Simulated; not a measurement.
# ZrGe (singlet): PBE, BLYP, r2SCAN, B97M-V, PBE0, B3LYP, wB97M-V, B2PLYP over vertical spin and charge gaps, def2-QZVPP

Aim: run ZrGe (singlet) with these functionals over vertical spin and charge gaps, and hold them against the top wave-function level at the same points.

Program: an electronic-structure code, Gaussian basis. Level of theory: def2-QZVPP, all electrons in the functionals, frozen cores in the correlation of double hybrids and RPA. These are calculated values, not measurements.

Plan: PBE, BLYP, r2SCAN, B97M-V, PBE0, B3LYP, wB97M-V, B2PLYP, at charge 0, singlet; charge 0, triplet; charge 1, doublet.

6 further runs of the same task are left out: 6 set aside as unsound or not needed.

### 1 The geometry

The geometry is a PBE0/def2-TZVP stationary point (not a proven minimum). No spin-orbit coupling is included. Elements past krypton take def2 core potentials. The filled d shell of Ge may be among the frozen orbitals whatever the setting's name suggests; the logs give the count.

2 atoms, charge 0, spin multiplicity 1.

Atoms are counted from 1 here; the program's logs count them from 0.

Bond lengths: Zr1–Ge2 2.378 Å.

No dispersion term is added; B97M-V, wB97M-V hold VV10 nonlocal correlation. B3LYP takes the VWN-RPA correlation.

The geometry shown and the zero of energy belong to the point charge 0, singlet. The yardstick, RCCSD(T), and other wave-function levels (R restricted, U unrestricted, valence and pair active spaces) come from earlier runs.

### 2 PBE, charge 0, singlet

in.yaml reads:

```yaml
crystal:
  periodic: [false, false, false]
  atoms:
    - {symbol: Zr, position_ang: [0.000000, 0.000000, 0.000000]}
    - {symbol: Ge, position_ang: [0.000000, 0.000000, 2.378252]}
basis:
  gaussian: {orbitals: "def2-QZVPP.json"}
magnetization: {spin_polarized: true, initial_magnetization: 0}
hamiltonian: {xc: {name: PBE}}
output: {orbitals: {seedname: orbitals}}
```

Launch:

```sh
> dft run in.yaml --threads 2 --pin off --events-out ev --progress --plain --max-ram 24576MiB --backend cuda --devices 0, --max-vram 18GiB
```

Standard output:

```text
Functional definition: PBE
  name "PBE"
  cite "Perdew, Burke & Ernzerhof, Phys. Rev. Lett. 77, 3865 (1996) doi:10.1103/PhysRevLett.77.3865"
  parent pbe
  parameter kappa = 0.804
  parameter beta = 0.06672455060314922
  exchange = pbe_x(kappa = kappa, mu = beta*pi^2/3)
  correlation = pbe_c(beta = beta)
871 factors; their error is unknown
mean field evaluation 1: about -57781.9352 eV, gradient 3.0e1 eV
mean field evaluation 2: about -57730.1770 eV, gradient 6.9e1 eV
mean field evaluation 4: about -57761.7571 eV, gradient 5.8e1 eV
mean field evaluation 8: about -57787.7841 eV, gradient 1.9e-1 eV
mean field evaluation 16: about -57787.7911 eV, gradient 6.2e-1 eV
mean field evaluation 32: about -57787.8138 eV, gradient 5.4e-4 eV
mean field evaluation 64: about -57786.3193 eV, gradient 1.1e1 eV
mean field evaluation 96: about -57787.7852 eV, gradient 1.2e-5 eV
mean field evaluation 128: about -57786.9097 eV, gradient 7.7e0 eV
mean field evaluation 160: about -57787.7744 eV, gradient 1.7e0 eV
mean field evaluation 192: about -57786.3581 eV, gradient 1.0e1 eV
mean field evaluation 224: about -57787.7784 eV, gradient 6.5e-1 eV
mean field evaluation 256: about -57787.5207 eV, gradient 1.6e0 eV
mean field -57787.81384844 eV, -2123.6629889433 hartree, gradient 2.6e-6 eV, S^2 0.586971; 20 other end points of the search recorded, 0 dependent functions left out
reference -57787.81388429 eV, -2123.6629902606 hartree; 22, 22 occupied and 148, 148 virtual orbitals, 871 factors
Total energy: -57787.81388429 eV, -2123.6629902606 hartree
```

Wall time 46 s (1 × H100 (card shared with other runs) with 2 threads of AMD EPYC 7R13, shared host); peak host memory 0.87 GiB.

From the report: ⟨S²⟩ of the determinant 0.587 (pure singlet: 0.00). The determinant is far from a pure spin state, so its energy mixes those of several spin states (harmless only where they are near-degenerate, as at dissociation).

### 3 PBE, charge 0, triplet

Changes to in.yaml since step 2:

```diff
@@ -7,3 +7,3 @@
   gaussian: {orbitals: "def2-QZVPP.json"}
-magnetization: {spin_polarized: true, initial_magnetization: 0}
+magnetization: {spin_polarized: true, initial_magnetization: 2}
 hamiltonian: {xc: {name: PBE}}
```

The command is unchanged.

Standard output, shortened:

```text
Functional definition: PBE
  name "PBE"
  cite "Perdew, Burke & Ernzerhof, Phys. Rev. Lett. 77, 3865 (1996) doi:10.1103/PhysRevLett.77.3865"
  parent pbe
[...]
871 factors; their error is unknown
[...]
mean field -57787.75974748 eV, -2123.6610007696 hartree, gradient 5.1e-6 eV, S^2 2.143837; 9 other end points of the search recorded, 0 dependent functions left out
reference -57787.75978318 eV, -2123.6610020816 hartree; 23, 21 occupied and 147, 149 virtual orbitals, 871 factors
Total energy: -57787.75978318 eV, -2123.6610020816 hartree
```

Run time: 14 s. Hardware: 1 × H100 (card shared with other runs) with 2 threads of AMD EPYC 7R13, shared host; peak host memory 0.86 GiB.

From the report: ⟨S²⟩ of the determinant 2.144 (pure triplet: 2.00).

From charge 0, singlet: +0.054 eV.

### 4 PBE, charge 1, doublet

Changes to in.yaml since step 3:

```diff
@@ -7,3 +7,4 @@
   gaussian: {orbitals: "def2-QZVPP.json"}
-magnetization: {spin_polarized: true, initial_magnetization: 2}
+total_charge: 1
+magnetization: {spin_polarized: true, initial_magnetization: 1}
 hamiltonian: {xc: {name: PBE}}
```

Launched as before.

Standard output, shortened:

```text
Functional definition: PBE
  name "PBE"
  cite "Perdew, Burke & Ernzerhof, Phys. Rev. Lett. 77, 3865 (1996) doi:10.1103/PhysRevLett.77.3865"
  parent pbe
[...]
871 factors; their error is unknown
[...]
mean field -57781.16802007 eV, -2123.4187592553 hartree, gradient 1.6e-5 eV, S^2 1.321715; 30 other end points of the search recorded, 0 dependent functions left out
reference -57781.16805873 eV, -2123.4187606759 hartree; 22, 21 occupied and 148, 149 virtual orbitals, 871 factors
Total energy: -57781.16805873 eV, -2123.4187606759 hartree
```

Run time: 23 s. Hardware: 1 × H100 (card shared with other runs) with 2 threads of AMD EPYC 7R13, shared host; peak host memory 0.86 GiB.

From the report: ⟨S²⟩ of the determinant 1.322 (pure doublet: 0.75). The determinant is far from a pure spin state, so its energy mixes those of several spin states (harmless only where they are near-degenerate, as at dissociation).

From charge 0, singlet: +6.646 eV.

### 5 BLYP, charge 0, singlet

in.yaml reads:

```yaml
crystal:
  periodic: [false, false, false]
  atoms:
    - {symbol: Zr, position_ang: [0.000000, 0.000000, 0.000000]}
    - {symbol: Ge, position_ang: [0.000000, 0.000000, 2.378252]}
basis:
  gaussian: {orbitals: "def2-QZVPP.json"}
magnetization: {spin_polarized: true, initial_magnetization: 0}
hamiltonian: {xc: {name: BLYP}}
```

Same command.

Standard output, shortened:

```text
Functional definition: BLYP
  name "BLYP"
  cite "Becke, Phys. Rev. A 38, 3098 (1988) doi:10.1103/PhysRevA.38.3098"
  cite "Lee, Yang & Parr, Phys. Rev. B 37, 785 (1988) doi:10.1103/PhysRevB.37.785"
[...]
871 factors; their error is unknown
[...]
mean field -57797.10038760 eV, -2124.0042629628 hartree, gradient 1.7e-6 eV, S^2 0.505430; 18 other end points of the search recorded, 0 dependent functions left out
reference -57797.10062617 eV, -2124.0042717299 hartree; 22, 22 occupied and 148, 148 virtual orbitals, 871 factors
Total energy: -57797.10062617 eV, -2124.0042717299 hartree
```

Wall time 41 s (1 × H100 (card shared with other runs) with 2 threads of AMD EPYC 7R13, shared host); peak host memory 0.87 GiB.

From the report: ⟨S²⟩ of the determinant 0.505 (pure singlet: 0.00). The determinant is far from a pure spin state, so its energy mixes those of several spin states (harmless only where they are near-degenerate, as at dissociation).

### 6 BLYP, charge 0, triplet

Changes to in.yaml since step 5:

```diff
@@ -7,3 +7,3 @@
   gaussian: {orbitals: "def2-QZVPP.json"}
-magnetization: {spin_polarized: true, initial_magnetization: 0}
+magnetization: {spin_polarized: true, initial_magnetization: 2}
 hamiltonian: {xc: {name: BLYP}}
```

The command is unchanged.

Standard output, shortened:

```text
Functional definition: BLYP
  name "BLYP"
  cite "Becke, Phys. Rev. A 38, 3098 (1988) doi:10.1103/PhysRevA.38.3098"
  cite "Lee, Yang & Parr, Phys. Rev. B 37, 785 (1988) doi:10.1103/PhysRevB.37.785"
[...]
871 factors; their error is unknown
[...]
mean field -57796.99891808 eV, -2124.0005340266 hartree, gradient 7.8e-6 eV, S^2 2.109035; 8 other end points of the search recorded, 0 dependent functions left out
reference -57796.99915537 eV, -2124.0005427469 hartree; 23, 21 occupied and 147, 149 virtual orbitals, 871 factors
Total energy: -57796.99915537 eV, -2124.0005427469 hartree
```

Wall time 12 s (1 × H100 (card shared with other runs) with 2 threads of AMD EPYC 7R13, shared host); peak host memory 0.86 GiB.

From the report: ⟨S²⟩ of the determinant 2.109 (pure triplet: 2.00).

From charge 0, singlet: +0.101 eV.

### 7 BLYP, charge 1, doublet

Changes to in.yaml since step 6:

```diff
@@ -7,3 +7,4 @@
   gaussian: {orbitals: "def2-QZVPP.json"}
-magnetization: {spin_polarized: true, initial_magnetization: 2}
+total_charge: 1
+magnetization: {spin_polarized: true, initial_magnetization: 1}
 hamiltonian: {xc: {name: BLYP}}
```

Same command.

Standard output, shortened:

```text
Functional definition: BLYP
  name "BLYP"
  cite "Becke, Phys. Rev. A 38, 3098 (1988) doi:10.1103/PhysRevA.38.3098"
  cite "Lee, Yang & Parr, Phys. Rev. B 37, 785 (1988) doi:10.1103/PhysRevB.37.785"
[...]
871 factors; their error is unknown
[...]
mean field -57790.47499375 eV, -2123.7607842294 hartree, gradient 1.4e-5 eV, S^2 1.330685; 31 other end points of the search recorded, 0 dependent functions left out
reference -57790.47524907 eV, -2123.7607936123 hartree; 22, 21 occupied and 148, 149 virtual orbitals, 871 factors
Total energy: -57790.47524907 eV, -2123.7607936123 hartree
```

Wall time 21 s (1 × H100 (card shared with other runs) with 2 threads of AMD EPYC 7R13, shared host); peak host memory 0.87 GiB.

From the report: ⟨S²⟩ of the determinant 1.331 (pure doublet: 0.75). The determinant is far from a pure spin state, so its energy mixes those of several spin states (harmless only where they are near-degenerate, as at dissociation).

From charge 0, singlet: +6.625 eV.

### 8 r2SCAN, charge 0, singlet

in.yaml reads:

```yaml
crystal:
  periodic: [false, false, false]
  atoms:
    - {symbol: Zr, position_ang: [0.000000, 0.000000, 0.000000]}
    - {symbol: Ge, position_ang: [0.000000, 0.000000, 2.378252]}
basis:
  gaussian: {orbitals: "def2-QZVPP.json"}
magnetization: {spin_polarized: true, initial_magnetization: 0}
hamiltonian: {xc: {name: r2SCAN}}
```

The command is unchanged.

Standard output, shortened:

```text
Functional definition: r2SCAN
  name "r2SCAN"
  cite "Furness, Kaplan, Ning, Perdew & Sun, J. Phys. Chem. Lett. 11, 8208 (2020) doi:10.1021/acs.jpclett.0c02405"
  cite "Furness, Kaplan, Ning, Perdew & Sun, J. Phys. Chem. Lett. 11, 9248 (2020) doi:10.1021/acs.jpclett.0c03077"
  parent r2scan
[...]
871 factors; their error is unknown
[...]
mean field -57795.98377580 eV, -2123.9632282359 hartree, gradient 4.2e-6 eV, S^2 1.059690; 33 other end points of the search recorded, 0 dependent functions left out
reference -57795.98380109 eV, -2123.9632291653 hartree; 22, 22 occupied and 148, 148 virtual orbitals, 871 factors
Total energy: -57795.98380109 eV, -2123.9632291653 hartree
```

Run time: 72 s. Hardware: 1 × H100 (card shared with other runs) with 2 threads of AMD EPYC 7R13, shared host; peak host memory 0.9 GiB.

From the report: ⟨S²⟩ of the determinant 1.060 (pure singlet: 0.00). The determinant is far from a pure spin state, so its energy mixes those of several spin states (harmless only where they are near-degenerate, as at dissociation).

### 9 r2SCAN, charge 0, triplet

Changes to in.yaml since step 8:

```diff
@@ -7,3 +7,3 @@
   gaussian: {orbitals: "def2-QZVPP.json"}
-magnetization: {spin_polarized: true, initial_magnetization: 0}
+magnetization: {spin_polarized: true, initial_magnetization: 2}
 hamiltonian: {xc: {name: r2SCAN}}
```

Launched as before.

Standard output, shortened:

```text
Functional definition: r2SCAN
  name "r2SCAN"
  cite "Furness, Kaplan, Ning, Perdew & Sun, J. Phys. Chem. Lett. 11, 8208 (2020) doi:10.1021/acs.jpclett.0c02405"
  cite "Furness, Kaplan, Ning, Perdew & Sun, J. Phys. Chem. Lett. 11, 9248 (2020) doi:10.1021/acs.jpclett.0c03077"
  parent r2scan
[...]
871 factors; their error is unknown
[...]
mean field -57795.95996596 eV, -2123.9623532404 hartree, gradient 1.8e-6 eV, S^2 2.387037; 10 other end points of the search recorded, 0 dependent functions left out
reference -57795.95999098 eV, -2123.9623541598 hartree; 23, 21 occupied and 147, 149 virtual orbitals, 871 factors
Total energy: -57795.95999098 eV, -2123.9623541598 hartree
```

It took 43 s on 1 × H100 (card shared with other runs) with 2 threads of AMD EPYC 7R13, shared host; peak host memory 0.88 GiB.

From the report: ⟨S²⟩ of the determinant 2.387 (pure triplet: 2.00).

From charge 0, singlet: +0.024 eV.

### 10 r2SCAN, charge 1, doublet

Changes to in.yaml since step 9:

```diff
@@ -7,3 +7,4 @@
   gaussian: {orbitals: "def2-QZVPP.json"}
-magnetization: {spin_polarized: true, initial_magnetization: 2}
+total_charge: 1
+magnetization: {spin_polarized: true, initial_magnetization: 1}
 hamiltonian: {xc: {name: r2SCAN}}
```

The command is unchanged.

Standard output, shortened:

```text
Functional definition: r2SCAN
  name "r2SCAN"
  cite "Furness, Kaplan, Ning, Perdew & Sun, J. Phys. Chem. Lett. 11, 8208 (2020) doi:10.1021/acs.jpclett.0c02405"
  cite "Furness, Kaplan, Ning, Perdew & Sun, J. Phys. Chem. Lett. 11, 9248 (2020) doi:10.1021/acs.jpclett.0c03077"
  parent r2scan
[...]
871 factors; their error is unknown
[...]
mean field -57789.48441744 eV, -2123.7243812214 hartree, gradient 4.2e-6 eV, S^2 1.606767; 33 other end points of the search recorded, 0 dependent functions left out
reference -57789.48443750 eV, -2123.7243819588 hartree; 22, 21 occupied and 148, 149 virtual orbitals, 871 factors
Total energy: -57789.48443750 eV, -2123.7243819588 hartree
```

Run time: 43 s. Hardware: 1 × H100 (card shared with other runs) with 2 threads of AMD EPYC 7R13, shared host; peak host memory 0.9 GiB.

From the report: ⟨S²⟩ of the determinant 1.607 (pure doublet: 0.75). The determinant is far from a pure spin state, so its energy mixes those of several spin states (harmless only where they are near-degenerate, as at dissociation).

From charge 0, singlet: +6.499 eV.

### 11 B97M-V, charge 0, singlet

in.yaml reads:

```yaml
crystal:
  periodic: [false, false, false]
  atoms:
    - {symbol: Zr, position_ang: [0.000000, 0.000000, 0.000000]}
    - {symbol: Ge, position_ang: [0.000000, 0.000000, 2.378252]}
basis:
  gaussian: {orbitals: "def2-QZVPP.json"}
magnetization: {spin_polarized: true, initial_magnetization: 0}
hamiltonian: {xc: {name: B97M-V}}
```

Same command.

Standard output, shortened:

```text
Functional definition: B97M-V
  name "B97M-V"
  cite "Mardirossian & Head-Gordon, J. Chem. Phys. 142, 074111 (2015) doi:10.1063/1.4907719"
  cite "Becke, J. Chem. Phys. 107, 8554 (1997) doi:10.1063/1.475007"
  cite "Vydrov & Van Voorhis, J. Chem. Phys. 133, 244103 (2010) doi:10.1063/1.3521275"
  # Of w^i u^j: cxij and so on, Table III.
[...]
  gx(w, u) = cx00 + cx01*u + cx02*u^2 + (cx10 + cx11*u)*w
  gss(w, u) = css00 + css02*u^2 + css10*w + (css32*w^3 + css42*w^4)*u^2
  gos(w, u) = cos00 + cos01*u + cos03*u^3 + cos10*w + cos32*w^3*u^2
[...]
      + integral(e_c_pw_mod_opposite_spin*gos(b97_w_opposite, b97_u_opposite)) + vv10(b, c)
871 factors; their error is unknown
[...]
mean field -57785.02592990 eV, -2123.5605348263 hartree, gradient 9.5e-6 eV, S^2 0.674983; 31 other end points of the search recorded, 0 dependent functions left out
reference -57785.02598397 eV, -2123.5605368136 hartree; 22, 22 occupied and 148, 148 virtual orbitals, 871 factors
Total energy: -57785.02598397 eV, -2123.5605368136 hartree
```

It took 2.3 min on 1 × H100 (card shared with other runs) with 2 threads of AMD EPYC 7R13, shared host; peak host memory 1 GiB.

From the report: ⟨S²⟩ of the determinant 0.675 (pure singlet: 0.00). The determinant is far from a pure spin state, so its energy mixes those of several spin states (harmless only where they are near-degenerate, as at dissociation).

### 12 B97M-V, charge 0, triplet

Changes to in.yaml since step 11:

```diff
@@ -7,3 +7,3 @@
   gaussian: {orbitals: "def2-QZVPP.json"}
-magnetization: {spin_polarized: true, initial_magnetization: 0}
+magnetization: {spin_polarized: true, initial_magnetization: 2}
 hamiltonian: {xc: {name: B97M-V}}
```

Launched as before.

Standard output, shortened:

```text
Functional definition: B97M-V
  name "B97M-V"
  cite "Mardirossian & Head-Gordon, J. Chem. Phys. 142, 074111 (2015) doi:10.1063/1.4907719"
  cite "Becke, J. Chem. Phys. 107, 8554 (1997) doi:10.1063/1.475007"
  cite "Vydrov & Van Voorhis, J. Chem. Phys. 133, 244103 (2010) doi:10.1063/1.3521275"
  # Of w^i u^j: cxij and so on, Table III.
[...]
  gx(w, u) = cx00 + cx01*u + cx02*u^2 + (cx10 + cx11*u)*w
  gss(w, u) = css00 + css02*u^2 + css10*w + (css32*w^3 + css42*w^4)*u^2
  gos(w, u) = cos00 + cos01*u + cos03*u^3 + cos10*w + cos32*w^3*u^2
[...]
      + integral(e_c_pw_mod_opposite_spin*gos(b97_w_opposite, b97_u_opposite)) + vv10(b, c)
871 factors; their error is unknown
[...]
mean field -57784.99010318 eV, -2123.5592182189 hartree, gradient 4.7e-6 eV, S^2 2.129078; 6 other end points of the search recorded, 0 dependent functions left out
reference -57784.99015610 eV, -2123.5592201637 hartree; 23, 21 occupied and 147, 149 virtual orbitals, 871 factors
Total energy: -57784.99015610 eV, -2123.5592201637 hartree
```

Wall time 32 s (1 × H100 (card shared with other runs) with 2 threads of AMD EPYC 7R13, shared host); peak host memory 0.99 GiB.

From the report: ⟨S²⟩ of the determinant 2.129 (pure triplet: 2.00).

From charge 0, singlet: +0.036 eV.

### 13 B97M-V, charge 1, doublet

Changes to in.yaml since step 12:

```diff
@@ -7,3 +7,4 @@
   gaussian: {orbitals: "def2-QZVPP.json"}
-magnetization: {spin_polarized: true, initial_magnetization: 2}
+total_charge: 1
+magnetization: {spin_polarized: true, initial_magnetization: 1}
 hamiltonian: {xc: {name: B97M-V}}
```

Launched as before.

Standard output, shortened:

```text
Functional definition: B97M-V
  name "B97M-V"
  cite "Mardirossian & Head-Gordon, J. Chem. Phys. 142, 074111 (2015) doi:10.1063/1.4907719"
  cite "Becke, J. Chem. Phys. 107, 8554 (1997) doi:10.1063/1.475007"
  cite "Vydrov & Van Voorhis, J. Chem. Phys. 133, 244103 (2010) doi:10.1063/1.3521275"
  # Of w^i u^j: cxij and so on, Table III.
[...]
  gx(w, u) = cx00 + cx01*u + cx02*u^2 + (cx10 + cx11*u)*w
  gss(w, u) = css00 + css02*u^2 + css10*w + (css32*w^3 + css42*w^4)*u^2
  gos(w, u) = cos00 + cos01*u + cos03*u^3 + cos10*w + cos32*w^3*u^2
[...]
      + integral(e_c_pw_mod_opposite_spin*gos(b97_w_opposite, b97_u_opposite)) + vv10(b, c)
871 factors; their error is unknown
[...]
mean field -57778.46253818 eV, -2123.3193346295 hartree, gradient 7.2e-6 eV, S^2 1.154296; 27 other end points of the search recorded, 0 dependent functions left out
reference -57778.46259294 eV, -2123.3193366421 hartree; 22, 21 occupied and 148, 149 virtual orbitals, 871 factors
Total energy: -57778.46259294 eV, -2123.3193366421 hartree
```

It took 32 s on 1 × H100 (card shared with other runs) with 2 threads of AMD EPYC 7R13, shared host; peak host memory 1 GiB.

From the report: ⟨S²⟩ of the determinant 1.154 (pure doublet: 0.75).

From charge 0, singlet: +6.563 eV.

### 14 PBE0, charge 0, singlet

in.yaml reads:

```yaml
crystal:
  periodic: [false, false, false]
  atoms:
    - {symbol: Zr, position_ang: [0.000000, 0.000000, 0.000000]}
    - {symbol: Ge, position_ang: [0.000000, 0.000000, 2.378252]}
basis:
  gaussian: {orbitals: "def2-QZVPP.json"}
magnetization: {spin_polarized: true, initial_magnetization: 0}
hamiltonian: {xc: {name: PBE0}}
output: {orbitals: {seedname: orbitals}}
```

The command is unchanged.

Standard output, shortened:

```text
Functional definition: PBE0
  name "PBE0"
  cite "Adamo & Barone, J. Chem. Phys. 110, 6158 (1999) doi:10.1063/1.478522"
  cite "Perdew, Burke & Ernzerhof, Phys. Rev. Lett. 77, 3865 (1996) doi:10.1103/PhysRevLett.77.3865"
  parent pbe
[...]
982 factors; their error is unknown
[...]
mean field -57788.13044427 eV, -2123.6746236254 hartree, gradient 3.0e-6 eV, S^2 0.836355; 20 other end points of the search recorded, 0 dependent functions left out
reference -57788.13047199 eV, -2123.6746246440 hartree; 22, 22 occupied and 148, 148 virtual orbitals, 982 factors
Total energy: -57788.13047199 eV, -2123.6746246440 hartree
```

Run time: 28 s. Hardware: 1 × H100 (card shared with other runs) with 2 threads of AMD EPYC 7R13, shared host; peak host memory 0.86 GiB.

From the report: ⟨S²⟩ of the determinant 0.836 (pure singlet: 0.00). The determinant is far from a pure spin state, so its energy mixes those of several spin states (harmless only where they are near-degenerate, as at dissociation).

### 15 PBE0, charge 0, triplet

Changes to in.yaml since step 14:

```diff
@@ -7,3 +7,3 @@
   gaussian: {orbitals: "def2-QZVPP.json"}
-magnetization: {spin_polarized: true, initial_magnetization: 0}
+magnetization: {spin_polarized: true, initial_magnetization: 2}
 hamiltonian: {xc: {name: PBE0}}
```

Same command.

Standard output:

```text
Functional definition: PBE0
  name "PBE0"
  cite "Adamo & Barone, J. Chem. Phys. 110, 6158 (1999) doi:10.1063/1.478522"
  cite "Perdew, Burke & Ernzerhof, Phys. Rev. Lett. 77, 3865 (1996) doi:10.1103/PhysRevLett.77.3865"
  parent pbe
  parameter a = 0.25
  parameter kappa = 0.804
  parameter beta = 0.06672455060314922
  exchange = (1 - a)*pbe_x(kappa = kappa, mu = beta*pi^2/3) + a*exact_x
  correlation = pbe_c(beta = beta)
982 factors; their error is unknown
mean field evaluation 1: about -57785.1039 eV, gradient 2.1e1 eV
mean field evaluation 2: about -57772.5092 eV, gradient 4.4e1 eV
mean field evaluation 4: about -57787.7113 eV, gradient 5.4e0 eV
mean field evaluation 8: about -57787.9682 eV, gradient 3.7e-1 eV
mean field evaluation 16: about -57788.1569 eV, gradient 3.7e-2 eV
mean field evaluation 32: about -57788.1574 eV, gradient 3.3e-5 eV
mean field -57788.15738195 eV, -2123.6756135668 hartree, gradient 8.1e-6 eV, S^2 2.181787; 4 other end points of the search recorded, 0 dependent functions left out
reference -57788.15740862 eV, -2123.6756145468 hartree; 23, 21 occupied and 147, 149 virtual orbitals, 982 factors
Total energy: -57788.15740862 eV, -2123.6756145468 hartree
```

It took 10 s on 1 × H100 (card shared with other runs) with 2 threads of AMD EPYC 7R13, shared host; peak host memory 0.85 GiB.

From the report: ⟨S²⟩ of the determinant 2.182 (pure triplet: 2.00).

From charge 0, singlet: -0.027 eV.

[end of part 1 of 2]
